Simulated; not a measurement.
# K3Li (Fm-3m): surface slab, by script

Wanted for K3Li (Fm-3m): a surface slab.

Computed with an electronic-structure code through its Python package. Level of theory: DFT PBEsol, plane waves, PAW.

## Step 1: The system

Symmetry: Fm-3m, No. 225, cubic system. The conventional cell has a = 9.693 Å, b = 9.693 Å, c = 9.693 Å, α = 90.00°, β = 90.00°, γ = 90.00°. K (site symmetry -43m) has 4 K at 4.20 Å and 4 Li at 4.20 Å as nearest neighbours. K (site symmetry m-3m) is surrounded by 8 K at 4.20 Å. Li (site symmetry m-3m) is surrounded by 8 K at 4.20 Å.

k3li.cif, read by the script:

```cif
data_K3Li
_cell_length_a 6.853965
_cell_length_b 6.853965
_cell_length_c 6.853965
_cell_angle_alpha 60.00000
_cell_angle_beta 60.00000
_cell_angle_gamma 60.00000
_symmetry_space_group_name_H-M 'P 1'
_symmetry_Int_Tables_number 1
loop_
_symmetry_equiv_pos_as_xyz
'x, y, z'
loop_
_atom_site_label
_atom_site_type_symbol
_atom_site_fract_x
_atom_site_fract_y
_atom_site_fract_z
K1 K    0.250000    0.250000    0.250000
K2 K    0.750000    0.750000    0.750000
K3 K    0.500000    0.500000    0.500000
Li4 Li    0.000000    0.000000    0.000000
```

## Step 2: Script

k3li_slab.py

```python
"""Slab calculation for K3Li."""

from dataclasses import dataclass
import warnings

import dft as az
from ase.build import surface
from ase.io import read
import numpy as np


@dataclass
class Settings:
    functional: str = "pbesol"
    filling: str = "cold"


settings = Settings()


def main() -> None:
    warnings.simplefilter("ignore", az.DeckWarning)

    atoms = read("k3li.cif")
    # the plane is named in the basis of this cell
    slab = surface(atoms, (1, 1, 1), 2, vacuum=8.0)
    slab.pbc = True

    print(slab.get_chemical_formula(), "area {:.3f} A^2, cell height {:.2f} A".format(np.linalg.norm(np.cross(slab.cell[0], slab.cell[1])), slab.cell[2, 2]))


    def common(structure):
        return (
            az.Crystal.from_ase(structure).calculation()
            .functional(settings.functional)
            .occupations(settings.filling)
        )


    job = common(slab).kpoints(3, 3, 1).electric_field(axis=3, dipole_correction=True).potential().forces()
    res = job.run()
    data = res.report

    print(f"slab free energy {data['free_energy_ev']:.4f} eV, Fermi level {data['fermi_energy_ev']:.3f} eV")
    face = data["work_function"]
    print("work function (eV), upper and lower face:", *(round(face[k], 3) for k in ("phi_plus_ev", "phi_minus_ev") if face.get(k) is not None))
    print(f"dipole {face['dipole_moment_e_ang']:+.4f} e A")

    # surface energy from the bulk energy at the same settings
    bulk = common(atoms).kpoints(4, 4, 4).run().report
    excess = data["free_energy_ev"] - bulk["free_energy_ev"] * len(slab) / len(atoms)
    area = np.linalg.norm(np.cross(slab.cell[0], slab.cell[1]))
    print(f"mean surface energy {excess / (2 * area) * 16.02177:.3f} J/m^2 ({1000 * excess / (2 * area):.1f} meV/A^2)")

    v = res.potential()
    profile = (v.v_es_ev + (0 if v.v_field_ev is None else v.v_field_ev)).mean(axis=(0, 1))
    height = res.lattice.cell_ang[2][2]
    print("z (A)   planar potential less the Fermi level (eV)")
    for i in range(0, len(profile), max(len(profile) // 24, 1)):
        print(f"{i * height / len(profile):6.2f} {profile[i] - data['fermi_energy_ev']:9.3f}")


if __name__ == "__main__":
    main()
```

## Step 3: The calls as engine input

The package turns the script's settings into the engine's input (first run):

```yaml
crystal:
  lattice:
    - [6.853964999999999, 0.0, 0.0]
    - [3.4269824999999985, 5.935707806649409, 0.0]
    - [0.0, 0.0, 25.793418229522032]
  atoms:
    - { symbol: K, position: [1.0023517752457292e-17, 0.9999999999999999, 0.47287952037560355] }
    - { symbol: K, position: [0.6666666666666667, 0.6666666666666666, 0.3643976018780178] }
    - { symbol: K, position: [0.33333333333333337, 0.33333333333333326, 0.41863856112681064] }
    - { symbol: Li, position: [0.0, 0.0, 0.31015664262922493] }
    - { symbol: K, position: [0.6666666666666667, 0.6666666666666666, 0.6898433573707751] }
    - { symbol: K, position: [0.3333333333333335, 0.3333333333333333, 0.5813614388731893] }
    - { symbol: K, position: [1.0023517752457292e-17, 0.9999999999999999, 0.635602398121982] }
    - { symbol: Li, position: [0.6666666666666664, 0.6666666666666667, 0.5271204796243965] }
kpoints:
  mp_grid:
    grid: [3, 3, 1]
hamiltonian:
  xc: pbesol
efield:
  axis: 3
  dipole_correction: true
scf:
  occupations:
    method: cold
output:
  write_potential: true
  forces: true
```

## Step 4: Launch

Launch:

```sh
$ python k3li_slab.py
```

The log of the run:

```text
K6Li2 area 40.683 A^2, cell height 25.79 A
RunWarning: The output density's exchange-correlation potential varies sharply where the density is thin. Do not read a vacuum level from v_tot or v_xc, or from such a field of the output density. On a cell that repeats whose density bears no net charge and no dipole along the vacuum's axis use v_es (v_loc + v_h of [...]
slab free energy -9500.3454 eV, Fermi level -0.671 eV
work function (eV), upper and lower face: 2.405 2.791
dipole +0.0868 e A
mean surface energy 0.202 J/m^2 (12.6 meV/A^2)
z (A)   planar potential less the Fermi level (eV)
  0.00     2.598
  1.00     2.748
  2.01     2.791
  3.01     2.791
  4.01     2.788
  5.02     2.768
  6.02     2.656
  7.02     2.110
  8.02     0.436
  9.03    -0.694
 10.03    -0.823
 11.03    -1.414
 12.04    -1.040
 13.04     0.743
 14.04     0.690
 15.05    -1.135
 16.05    -1.265
 17.05    -1.020
 18.06    -1.034
 19.06     1.727
 20.06     2.256
 21.06     2.375
 22.07     2.399
 23.07     2.404
 24.07     2.405
 25.08     2.491
```

(Warnings from the package without file and line, shortened.)

Wall time 18 s (1 thread of Intel Xeon Platinum 8488C (Sapphire Rapids), shared host); peak memory 0.95 GiB.

## Step 5: What changed from run to run

The engine's inputs for the other runs:

Run 2, against run 1:

```diff
@@ -3,3 +3,3 @@
-    - [6.853964999999999, 0.0, 0.0]
-    - [3.4269824999999985, 5.935707806649409, 0.0]
-    - [0.0, 0.0, 25.793418229522032]
+    - [6.853965, 0.0, 0.0]
+    - [3.4269825000000007, 5.935707806649409, 0.0]
+    - [3.4269825000000007, 1.978569268883137, 5.596238988298301]
@@ -7,8 +7,4 @@
-    - { symbol: K, position: [1.0023517752457292e-17, 0.9999999999999999, 0.47287952037560355] }
-    - { symbol: K, position: [0.6666666666666667, 0.6666666666666666, 0.3643976018780178] }
-    - { symbol: K, position: [0.33333333333333337, 0.33333333333333326, 0.41863856112681064] }
-    - { symbol: Li, position: [0.0, 0.0, 0.31015664262922493] }
-    - { symbol: K, position: [0.6666666666666667, 0.6666666666666666, 0.6898433573707751] }
-    - { symbol: K, position: [0.3333333333333335, 0.3333333333333333, 0.5813614388731893] }
-    - { symbol: K, position: [1.0023517752457292e-17, 0.9999999999999999, 0.635602398121982] }
-    - { symbol: Li, position: [0.6666666666666664, 0.6666666666666667, 0.5271204796243965] }
+    - { symbol: K, position: [0.25, 0.24999999999999997, 0.25] }
+    - { symbol: K, position: [0.7500000000000001, 0.7499999999999999, 0.75] }
+    - { symbol: K, position: [0.5, 0.49999999999999994, 0.5] }
+    - { symbol: Li, position: [0.0, 0.0, 0.0] }
@@ -17 +13 @@
-    grid: [3, 3, 1]
+    grid: [4, 4, 4]
@@ -20,3 +15,0 @@
-efield:
-  axis: 3
-  dipole_correction: true
@@ -26,3 +18,0 @@
-output:
-  write_potential: true
-  forces: true
```

Lines on the test bed's own set-up are left out of the output.

## Step 6: The runs side by side

One row for each of the 2 runs:

```csv
run,system,space group,k mesh,efield.axis,efield.dipole_correction,energy from run 2 (meV/atom),SCF cycles,CPU time (s)
1,K3Li (8 atoms),P3m1,"[3, 3, 1]",3,yes,128.33,10,13
2,K3Li (4 atoms),Fm-3m,"[4, 4, 4]",not set,not set,0.00,6,1.8
```

Energies are free energies F = E - TS of the smeared occupations. 

## Step 7: Work function (run 1)

(z (Å), potential (eV)): (0.0, 1.93), (0.6, 2.01), (1.1, 2.10), (1.7, 2.12), (2.4, 2.12), (3.0, 2.12), (3.6, 2.12), (4.2, 2.11), (4.7, 2.11), (5.3, 2.08), (6.0, 1.98), (6.6, 1.77), (7.2, 1.29), (7.7, 0.15), (8.3, -0.22), (8.9, -0.95), (9.6, -1.95), (10.2, -1.53), (10.7, -2.28), (11.3, -1.54), (11.9, -1.61), (12.5, -1.29), (13.2, 0.08), (13.8, -0.13), (14.3, -0.30), (14.9, -1.71), (15.5, -1.48), (16.0, -1.94), (16.8, -2.05), (17.3, -1.87), (17.9, -2.02), (18.5, -0.15), (19.1, 1.06), (19.6, 1.45), (20.3, 1.64), (20.9, 1.70), (21.5, 1.72), (22.1, 1.73), (22.6, 1.73), (23.2, 1.73), (23.9, 1.73), (24.5, 1.73), (25.1, 1.82), (25.7, 1.91)

The table samples the curve, which swings with the atomic planes.

Vacuum levels 1.734 and 2.120 eV, Fermi level -0.671 eV.

## Step 8: Summary of results

| quantity | value |
| --- | --- |
| mean surface energy | 0.202 J/m² |
| runs compared | 2 |
| vacuum level less Fermi level, upper / lower face (run 1) | 2.40 / 2.79 eV |

In words: Miller indices refer to the cell that the script starts from. The surface energy is the mean of both faces of a thin slab, not converged with thickness, and the slab isn't relaxed, which would lower it. Both runs converged, in 6 to 10 cycles. The two faces differ by 0.39 eV, so the slab carries a dipole. What to keep in mind:
- For a metal this k-point mesh is coarse: on a finer one energies can move by several to tens of meV an atom and pressures by half a GPa or more, differences at one mesh by less.
- An absolute Fermi energy rests on an arbitrary zero of the periodic potential and has no direct meaning.
- This cell is a computed structure, which may not be the phase found in nature.
- The slab is thin and cut from the structure as given; a cut can leave two unlike or polar faces, and the surface energy is then their mean. Miller indices refer to the vectors of the cell as typed, and the lattice isn't relaxed for this functional, so relaxation and surface energy can hold strain.
